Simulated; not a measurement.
**CH₃ClFGeN: inputs that go wrong**

Aim: try 3 inputs for CH₃ClFGeN as typed, read how each ends, and find what has to change.

The runs use an electronic-structure code, Gaussian basis; the settings change from run to run.

## (1) The relaxed structure

The geometry comes from an earlier relaxation with PBE0-D4 in a triple-zeta def2 set; it is a stationary point, not always the lowest conformer.

SMILES `C=[N][GeH]([F])[Cl]`, 8 atoms, charge 0, spin multiplicity 1.

Atoms are counted from 1 here; the program's logs count them from 0.

Bond lengths: C1–N2 1.260 Å, C1–H6 1.095 Å, C1–H7 1.099 Å, N2–Ge3 1.834 Å, Ge3–F4 1.724 Å, Ge3–Cl5 2.146 Å, Ge3–H8 1.525 Å. Angles: N2–C1–H6 119.0°, N2–C1–H7 124.9°, H6–C1–H7 116.2°, C1–N2–Ge3 121.2°, N2–Ge3–F4 106.0°, N2–Ge3–Cl5 112.2°, N2–Ge3–H8 113.5°, F4–Ge3–Cl5 106.0°, F4–Ge3–H8 108.2°, Cl5–Ge3–H8 110.6°.

## (2) Attempt 1

File in.yaml:

```yaml
crystal:
  periodic: [false, false, false]
  atoms:
    - {symbol: C, position_ang: [0.511852, 0.804158, 1.230671]}
    - {symbol: N, position_ang: [-0.182228, 0.966334, 0.191805]}
    - {symbol: Ge, position_ang: [-0.401729, -0.389204, -1.024197]}
    - {symbol: F, position_ang: [-2.085103, -0.761955, -1.020743]}
    - {symbol: Cl, position_ang: [0.603908, -2.186875, -0.422647]}
    - {symbol: H, position_ang: [0.616251, 1.637158, 1.933832]}
    - {symbol: H, position_ang: [1.033079, -0.124790, 1.499589]}
    - {symbol: H, position_ang: [-0.003829, -0.001826, -2.444110]}
basis:
  gaussian: {orbitals: def2-SVPD, nuclear_model: gaussian, point_charges: [{charge: 0.50, position_ang: [4.788, -0.278, 0.449]}]}
magnetization: {spin_polarized: true, initial_magnetization: 1}
hamiltonian: {xc: {name: wB97M-V}}
output: {forces: true}
```

On the command line:

```bash
$ dft run in.yaml --threads 4 --pin off --events-out ev --progress --plain --max-ram 10444MiB
```

Log:

```text
Error: a molecule whose nuclei and cores have a total charge of 74 cannot have a net charge of 0 together with 1 unpaired electrons
```

Run time: 0.05 s. Hardware: 4 threads of Intel Xeon 6975P-C, shared host.

What is wrong: Refused before any calculation. The number of unpaired electrons doesn't fit the electron count. 

## (3) Attempt 2

File in.yaml:

```yaml
crystal:
  periodic: [false, false, false]
  atoms:
    - {symbol: C, position_ang: [0.551110, 0.685128, 1.399112]}
    - {symbol: N, position_ang: [-0.233003, 1.165745, 0.220264]}
    - {symbol: Ge, position_ang: [-0.435102, -0.293230, -1.322650]}
    - {symbol: F, position_ang: [-2.440567, -0.930533, -1.120894]}
    - {symbol: Cl, position_ang: [0.688622, -2.298946, -0.502655]}
    - {symbol: H, position_ang: [0.540167, 1.923389, 2.192596]}
    - {symbol: H, position_ang: [1.170400, 0.036386, 1.722039]}
    - {symbol: H, position_ang: [-0.041914, -0.073644, -2.848374]}
basis:
  gaussian: {orbitals: def2-mTZVP, fitting: {mean_field: def2-universal-jkfit}, final_grid: {core_spheres: 5, valence_spheres: 4, degree: 11}}
hamiltonian: {xc: {name: wB97M-V}}
relax: {f_tol: 0.0001, max_steps: 1}
output: {forces: true}
```

Launched as before.

Log:

```text
Functional definition: wB97M-V
  name "wB97M-V"
  cite "Mardirossian & Head-Gordon, J. Chem. Phys. 144, 214110 (2016) doi:10.1063/1.4952647"
  cite "Becke, J. Chem. Phys. 107, 8554 (1997) doi:10.1063/1.475007"
  cite "Vydrov & Van Voorhis, J. Chem. Phys. 133, 244103 (2010) doi:10.1063/1.3521275"
  # Of w^i u^j: cxij and so on, Table III.
  parameter omega = 0.3/bohr
  parameter cx = 0.15
  parameter cx01 = 1.007
  parameter cx10 = 0.259
  parameter css00 = 0.443
  parameter css04 = -1.437
  parameter css10 = -4.535
  parameter css20 = -3.390
  parameter css43 = 4.278
  parameter cos00 = 1.000
  parameter cos10 = 1.358
  parameter cos20 = 2.924
  parameter cos21 = -8.812
  parameter cos60 = -1.390
  parameter cos61 = 9.142
  parameter b = 6.0
  parameter c = 0.01
  gx(w, u) = 1 - cx + cx01*u + cx10*w
  gss(w, u) = css00 + css04*u^4 + css10*w + css20*w^2 + css43*w^4*u^3
  gos(w, u) = cos00 + cos10*w + (cos20 + cos21*u)*w^2 + (cos60 + cos61*u)*w^6
  exchange = spin_sum(e_x_unif_sr(omega)*gx(b97_w, b97_u_x)) + cx*exact_x_sr(omega) + exact_x_lr(omega)
  correlation = spin_sum(e_c_pw_mod_same_spin*gss(b97_w, b97_u_same))
      + integral(e_c_pw_mod_opposite_spin*gos(b97_w_opposite, b97_u_opposite)) + vv10(b, c)
677 factors; integrals over basis functions are off by at most 1.6e0 eV
677 factors; integrals over basis functions are off by at most 5.8e-7 eV
mean field evaluation 1: about -74320.5066 eV, gradient 5.4e1 eV
mean field evaluation 2: about -74314.0287 eV, gradient 8.8e1 eV
mean field evaluation 4: about -74326.3401 eV, gradient 3.5e0 eV
mean field evaluation 8: about -74326.3800 eV, gradient 3.2e-1 eV
mean field evaluation 16: about -74326.3803 eV, gradient 1.6e-4 eV
mean field -74326.38031617 eV, -2731.4440963893 hartree, gradient 8.2e-5 eV, S^2 0.000000; 0 other end points of the search recorded, 0 dependent functions left out
the calculation of the forces begins
reference -74326.38035476 eV, -2731.4440978074 hartree; 37, 37 occupied and 87, 87 virtual orbitals, 677 factors
relax step   1: F+E_penalty+E_count = -74326.38031617 eV  Δ(F+E_penalty+E_count) = +0.000e0 eV  max|allowed force component| = 1.325e1 eV/Å  Δτ_max = 0.0000 Å  (34 SCF iters, accepted)
Error: geometry relaxation did not converge after 1 steps: max|allowed force component| = 1.32e1 eV/Å (threshold 1.0e-4). Raise `relax.max_steps` over both its present limit and 1, loosen `relax.f_tol`, or start from a geometry closer to equilibrium. Where this run's directory can be resumed (`checkpoint.write`), a resume goes on for up to `relax.max_steps` more
```

Wall time 1.6 s (4 threads of Intel Xeon 6975P-C, shared host); peak memory 0.38 GiB.

Diagnosis: The run did not converge. The relaxation is allowed too few steps for its threshold. The start was also shaken off the relaxed geometry, so there is far to go. Its coordinates are also moved off the relaxed structure. To mend it, raise relax.max_steps.

## (4) Attempt 3

File in.yaml:

```yaml
crystal:
  periodic: [false, false, false]
  atoms:
    - {symbol: C, position_ang: [0.511852, 0.804158, 1.230671]}
    - {symbol: N, position_ang: [-0.182228, 0.966334, 0.191805]}
    - {symbol: Ge, position_ang: [-0.401729, -0.389204, -1.024197]}
    - {symbol: F, position_ang: [-2.085103, -0.761955, -1.020743]}
    - {symbol: Cl, position_ang: [0.603908, -2.186875, -0.422647]}
    - {symbol: H, position_ang: [0.616251, 1.637158, 1.933832]}
    - {symbol: H, position_ang: [1.033079, -0.124790, 1.499589]}
    - {symbol: H, position_ang: [-0.003829, -0.001826, -2.444110]}
basis:
  gaussian: {orbitals: "6-311G**"}
hamiltonian: {xc: {name: B3LYP5}}
output: {forces: true}
```

The command is unchanged.

Log:

```text
Error: <dir> can't be read: No such file or directory (os error 2)
```

It took 0.05 s on 4 threads of Intel Xeon 6975P-C, shared host.

**Diagnosis.** The run ended at the input check. It says: «<dir> can't be read: No such file or directory (os error 2)» The basis set isn't in the library under that name. Remedy: choose a basis that the program's library holds for every element.

## (5) Summary

| attempt | level | ended | cause | time |
| --- | --- | --- | --- | --- |
| 1 | wB97M-V/def2-SVPD | refused | the number of unpaired electrons doesn't fit the electron count | 0.05 s |
| 2 | wB97M-V/def2-mTZVP | not converged | the relaxation is allowed too few steps for its threshold | 1.6 s |
| 3 | B3LYP5/6-311G** | refused | the basis set isn't in the library under that name | 0.05 s |

2 refused, 1 not converged. A refusal costs next to no computing time.
